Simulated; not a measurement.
**Ni₃Ge: a line through a two-coordinate scan**

One line of a two-coordinate grid on Ni₃Ge (Pm-3m, No. 221; 4 atoms in the cell): total spin moment of the cell, held fixed is varied, at volume per atom = 9.98 Å³.

Method: DFT LDA, scalar-relativistic, plane waves, PAW.

27 further runs of the same task are left out: 27 set aside as unsound or not needed.

## 1. The starting structure

Symmetry: Pm-3m, No. 221, cubic system. The conventional cell has a = 3.489 Å, b = 3.489 Å, c = 3.489 Å, α = 90.00°, β = 90.00°, γ = 90.00°. Ni (site symmetry 4/mmm) is surrounded by 8 Ni at 2.47 Å and 4 Ge at 2.47 Å. Ge (site symmetry m-3m) has 12 Ni at 2.47 Å as nearest neighbours.

Structure file:

```xyz
4
Lattice="3.4887 0.0000 0.0000 0.0000 3.4887 0.0000 0.0000 0.0000 3.4887" Properties=species:S:1:pos:R:3 pbc="T T T"
Ni    1.7443    0.0000    1.7443
Ni    0.0000    1.7443    1.7443
Ni    1.7443    1.7443    0.0000
Ge    0.0000    0.0000    0.0000
```

It goes back to an entry of the Materials Project, which need not be the stable form.

This cell was relaxed beforehand with the same method: volume 10.62 Å³/atom, gap on the mesh none (metal).

## 2. Plan of the line

The energy is mapped over volume and a fixed ferromagnetic moment.

- volume per atom: 7 values from 8.71 to 12.53 Å³
- total spin moment of the cell, held fixed: 9 values from 0.000 to 3.000 μB

Nothing else is relaxed (shape and fractional coordinates fixed). Points are written as (first, second).

## 3. Grid point (9.98 Å³, 0.000 μB)

input.yaml

```yaml
crystal:
  lattice:
    - [3.4174420872, 0.0, 0.0]
    - [0.0, 3.4174420872, 0.0]
    - [0.0, 0.0, 3.4174420872]
  atoms:
    - { symbol: Ni, position: [0.5, 0.0, 0.5] }
    - { symbol: Ni, position: [0.0, 0.5, 0.5] }
    - { symbol: Ni, position: [0.5, 0.5, 0.0] }
    - { symbol: Ge, position: [0.0, 0.0, 0.0] }
basis:
  ecutwfc: 520.0
kpoints:
  mp_grid: { grid: [12, 12, 12] }
hamiltonian:
  xc: lda
  pseudopotentials: { kind: paw }
scf:
  occupations: { method: gaussian, width: 0.15 }
  lower_state_search: "off"
output:
  forces: true
  stress: true
  eigenvalues: true
```

Launch:

```sh
> dft run input.yaml --threads 4 --pin off --max-ram 8192MiB --backend cpu --events-out ev --progress --plain --runs-dir out
```

The log of the run, shortened:

```text
Warning: RAYON_NUM_THREADS=4 ignored (pool sized by the plan → 4); use --threads N
[...]
Pseudopotentials: kind: paw
Pseudopotential: Ni, paw, valence charge 18, recommended cutoff 420 eV (normal), Ni.paw
Pseudopotential: Ge, paw, valence charge 14, recommended cutoff 420 eV (normal), Ge.paw
Functional definition: SPW92
[...]
Crystal: 4 atoms, lattice volume = 39.912 Å³
Basis set: ecut = 520 eV, 1045 PW (Γ)
Bands: 41, of which v1, the nominal top of the filled ones, is band 34 counted from 1 (33 counted from 0)
Symmetry: 48 space group operations
Space group: Pm-3m (ITA 221), of the structure as read, at distance tolerance 3.4e-5 Å
k-points: 84 of 1728
[...]
SCF iter   1: F=—  HF=-21537.182479 eV  |F-HF|=—  |Δ(HF+E_count)|=         —  Δρ=2.02e-2  dr2=6.61e-2  ethr=1.77e-3  ⟨swp⟩=5.5  Hψ=11625  notcnv=0  defer=10
[...]
SCF iter   8: F=-21537.164856 eV  HF=-21537.164856 eV  |F-HF|=1.05e-8  |Δ(HF+E_count)|=   5.52e-8  Δρ=4.56e-6  dr2=1.31e-8  ethr=1.47e-10  ⟨swp⟩=9.5  Hψ=17147  notcnv=0
[...]
SCF converged after 8 iterations
Free energy (F): -21537.164856 eV
[...]
E sigma→0 (E₀):  -21537.155220 eV
Entropy (-TS):   -0.019272 eV (-4.818 meV/atom)
Fermi energy:    20.675419 eV
[...]
--- Forces (eV/Å), atoms counted from 1 ---
  atom   1  Ni     0.00000000    -0.00000000     0.00000000
  atom   2  Ni     0.00000000     0.00000000     0.00000000
  atom   3  Ni     0.00000000    -0.00000000     0.00000000
  atom   4  Ge     0.00000000    -0.00000000     0.00000000
[...]
--- Stress (GPa, compression-positive) ---
       17.142201       0.000000       0.000000
        0.000000      17.142201       0.000000
        0.000000       0.000000      17.142201
  P = ⅓ Tr σ = 17.1422 GPa (171.422 kbar)
--- Band table (eV; the first three rows and the last of 84) ---
[...]
```

Wall time 5.5 s (4 threads of Arm Neoverse N1, shared host); peak memory 0.45 GiB.

## 4. The run at (9.98 Å³, 0.375 μB)

Changes to input.yaml since step 3:

```diff
@@ -6,5 +6,5 @@
   atoms:
-    - { symbol: Ni, position: [0.5, 0.0, 0.5] }
-    - { symbol: Ni, position: [0.0, 0.5, 0.5] }
-    - { symbol: Ni, position: [0.5, 0.5, 0.0] }
+    - { symbol: Ni, position: [0.5, 0.0, 0.5], spin: 0.125 }
+    - { symbol: Ni, position: [0.0, 0.5, 0.5], spin: 0.125 }
+    - { symbol: Ni, position: [0.5, 0.5, 0.0], spin: 0.125 }
     - { symbol: Ge, position: [0.0, 0.0, 0.0] }
@@ -24 +24,6 @@
   eigenvalues: true
+  populations: true
+magnetization:
+  spin_polarized: true
+  initial_magnetization: 0.375
+  spin_locking: { lock_magnetization: hard }
```

Launch:

```sh
> dft run input.yaml --threads 4 --pin off --max-ram 8192MiB --backend cpu --events-out ev --progress --plain --runs-dir out
```

The log of the run, shortened:

```text
[...]
SCF converged after 10 iterations
Stability checked in part: among states of this total moment the steps that led to this state did not find it unstable. No probe was made; neither looks for a lower state of another moment (fixed_total_moment; see scf.lower_state_search)
Magnetization: 0.3750 μB (34.1875 up, 33.8125 down)
Absolute magnetization: 0.4054 μB (∫|ρ↑−ρ↓|, with the PAW one-centre terms)
Spin contamination: 0.0009 ħ² per cell (⟨S²⟩ above its minimum at these occupations)
Per-site moments (μB) at R_I (Å): [(0.1294686116003634, 0.9968047955957143), (0.12946861160036305, 0.9968047955957143), (0.1294686116003634, 0.9968047955957143), (-0.0009712524618339837, 0.9968047955957143)]
Free energy (F): -21537.131945 eV
[...]
E sigma→0 (E₀):  -21537.120139 eV
Entropy (-TS):   -0.023612 eV (-5.903 meV/atom)
Fermi energy:    20.774349 (↑ 20.962090, ↓ 20.586609) eV
[...]
--- Forces (eV/Å), atoms counted from 1 ---
  atom   1  Ni     0.00000000    -0.00000000     0.00000000
  atom   2  Ni     0.00000000    -0.00000000     0.00000000
  atom   3  Ni     0.00000000     0.00000000     0.00000000
  atom   4  Ge     0.00000000     0.00000000    -0.00000000
[...]
--- Stress (GPa, compression-positive) ---
       17.356404      -0.000000      -0.000000
       -0.000000      17.356404       0.000000
       -0.000000       0.000000      17.356404
  P = ⅓ Tr σ = 17.3564 GPa (173.564 kbar)
--- Band table (eV; the first three rows and the last of 168) ---
[...]
--- Löwdin populations: 4 sites ---
  site symbol       q [e]    m [muB]
     0     Ni     17.6360     0.1257
     1     Ni     17.6360     0.1257
     2     Ni     17.6360     0.1257
     3     Ge     14.4890     0.0067
  spilling = 0.008868 (of n_electrons = 68.000000)
```

Run time: 16 s. Hardware: 4 threads of Arm Neoverse N1, shared host; peak memory 0.56 GiB.

## 5. Point (9.98 Å³, 0.750 μB)

Changes to input.yaml since step 4:

```diff
@@ -6,5 +6,5 @@
   atoms:
-    - { symbol: Ni, position: [0.5, 0.0, 0.5], spin: 0.125 }
-    - { symbol: Ni, position: [0.0, 0.5, 0.5], spin: 0.125 }
-    - { symbol: Ni, position: [0.5, 0.5, 0.0], spin: 0.125 }
+    - { symbol: Ni, position: [0.5, 0.0, 0.5], spin: 0.25 }
+    - { symbol: Ni, position: [0.0, 0.5, 0.5], spin: 0.25 }
+    - { symbol: Ni, position: [0.5, 0.5, 0.0], spin: 0.25 }
     - { symbol: Ge, position: [0.0, 0.0, 0.0] }
@@ -27,3 +27,3 @@
   spin_polarized: true
-  initial_magnetization: 0.375
+  initial_magnetization: 0.75
   spin_locking: { lock_magnetization: hard }
```

Launch:

```sh
> dft run input.yaml --threads 4 --pin off --max-ram 8192MiB --backend cpu --events-out ev --progress --plain --runs-dir out
```

The log of the run, shortened:

```text
[...]
SCF converged after 10 iterations
Stability checked in part: among states of this total moment the steps that led to this state did not find it unstable. No probe was made; neither looks for a lower state of another moment (fixed_total_moment; see scf.lower_state_search)
Magnetization: 0.7500 μB (34.3750 up, 33.6250 down)
Absolute magnetization: 0.7837 μB (∫|ρ↑−ρ↓|, with the PAW one-centre terms)
Spin contamination: 0.0026 ħ² per cell (⟨S²⟩ above its minimum at these occupations)
Per-site moments (μB) at R_I (Å): [(0.25281564370422555, 0.9968047955957143), (0.25281564370422566, 0.9968047955957143), (0.2528156437042258, 0.9968047955957143), (0.004982714397325737, 0.9968047955957143)]
Free energy (F): -21537.036607 eV
[...]
E sigma→0 (E₀):  -21537.019853 eV
Entropy (-TS):   -0.033509 eV (-8.377 meV/atom)
Fermi energy:    20.827855 (↑ 21.131571, ↓ 20.524138) eV
[...]
--- Forces (eV/Å), atoms counted from 1 ---
  atom   1  Ni     0.00000000    -0.00000000     0.00000000
  atom   2  Ni     0.00000000    -0.00000000     0.00000000
  atom   3  Ni     0.00000000     0.00000000     0.00000000
  atom   4  Ge     0.00000000     0.00000000    -0.00000000
[...]
--- Stress (GPa, compression-positive) ---
       18.044576       0.000000       0.000000
        0.000000      18.044576       0.000000
        0.000000       0.000000      18.044576
  P = ⅓ Tr σ = 18.0446 GPa (180.446 kbar)
--- Band table (eV; the first three rows and the last of 168) ---
[...]
--- Löwdin populations: 4 sites ---
  site symbol       q [e]    m [muB]
     0     Ni     17.6267     0.2432
     1     Ni     17.6267     0.2432
     2     Ni     17.6267     0.2432
     3     Ge     14.5166     0.0350
  spilling = 0.008872 (of n_electrons = 68.000000)
```

Run time: 15 s. Hardware: 4 threads of Arm Neoverse N1, shared host; peak memory 0.56 GiB.

## 6. Grid point (9.98 Å³, 1.125 μB)

Changes to input.yaml since step 5:

```diff
@@ -6,5 +6,5 @@
   atoms:
-    - { symbol: Ni, position: [0.5, 0.0, 0.5], spin: 0.25 }
-    - { symbol: Ni, position: [0.0, 0.5, 0.5], spin: 0.25 }
-    - { symbol: Ni, position: [0.5, 0.5, 0.0], spin: 0.25 }
+    - { symbol: Ni, position: [0.5, 0.0, 0.5], spin: 0.375 }
+    - { symbol: Ni, position: [0.0, 0.5, 0.5], spin: 0.375 }
+    - { symbol: Ni, position: [0.5, 0.5, 0.0], spin: 0.375 }
     - { symbol: Ge, position: [0.0, 0.0, 0.0] }
@@ -27,3 +27,3 @@
   spin_polarized: true
-  initial_magnetization: 0.75
+  initial_magnetization: 1.125
   spin_locking: { lock_magnetization: hard }
```

Launch:

```sh
> dft run input.yaml --threads 4 --pin off --max-ram 8192MiB --backend cpu --events-out ev --progress --plain --runs-dir out
```

The log of the run, shortened:

```text
[...]
SCF converged after 10 iterations
Stability checked in part: among states of this total moment the steps that led to this state did not find it unstable. No probe was made; neither looks for a lower state of another moment (fixed_total_moment; see scf.lower_state_search)
Magnetization: 1.1250 μB (34.5625 up, 33.4375 down)
Absolute magnetization: 1.1634 μB (∫|ρ↑−ρ↓|, with the PAW one-centre terms)
Spin contamination: 0.0049 ħ² per cell (⟨S²⟩ above its minimum at these occupations)
Per-site moments (μB) at R_I (Å): [(0.3746124698214611, 0.9968047955957143), (0.3746124698214607, 0.9968047955957143), (0.3746124698214608, 0.9968047955957143), (0.0129552660198719, 0.9968047955957143)]
Free energy (F): -21536.909804 eV
[...]
E sigma→0 (E₀):  -21536.892219 eV
Entropy (-TS):   -0.035170 eV (-8.792 meV/atom)
Fermi energy:    20.837886 (↑ 21.209164, ↓ 20.466608) eV
[...]
--- Forces (eV/Å), atoms counted from 1 ---
  atom   1  Ni     0.00000000    -0.00000000     0.00000000
  atom   2  Ni     0.00000000     0.00000000     0.00000000
  atom   3  Ni     0.00000000    -0.00000000     0.00000000
  atom   4  Ge     0.00000000     0.00000000     0.00000000
[...]
--- Stress (GPa, compression-positive) ---
       19.027692      -0.000000       0.000000
        0.000000      19.027692       0.000000
       -0.000000       0.000000      19.027692
  P = ⅓ Tr σ = 19.0277 GPa (190.277 kbar)
--- Band table (eV; the first three rows and the last of 168) ---
[...]
--- Löwdin populations: 4 sites ---
  site symbol       q [e]    m [muB]
     0     Ni     17.6168     0.3590
     1     Ni     17.6168     0.3590
     2     Ni     17.6168     0.3590
     3     Ge     14.5471     0.0685
  spilling = 0.008861 (of n_electrons = 68.000000)
```

It took 16 s on 4 threads of Arm Neoverse N1, shared host; peak memory 0.56 GiB.

(Part 1 of 2 ends here.)
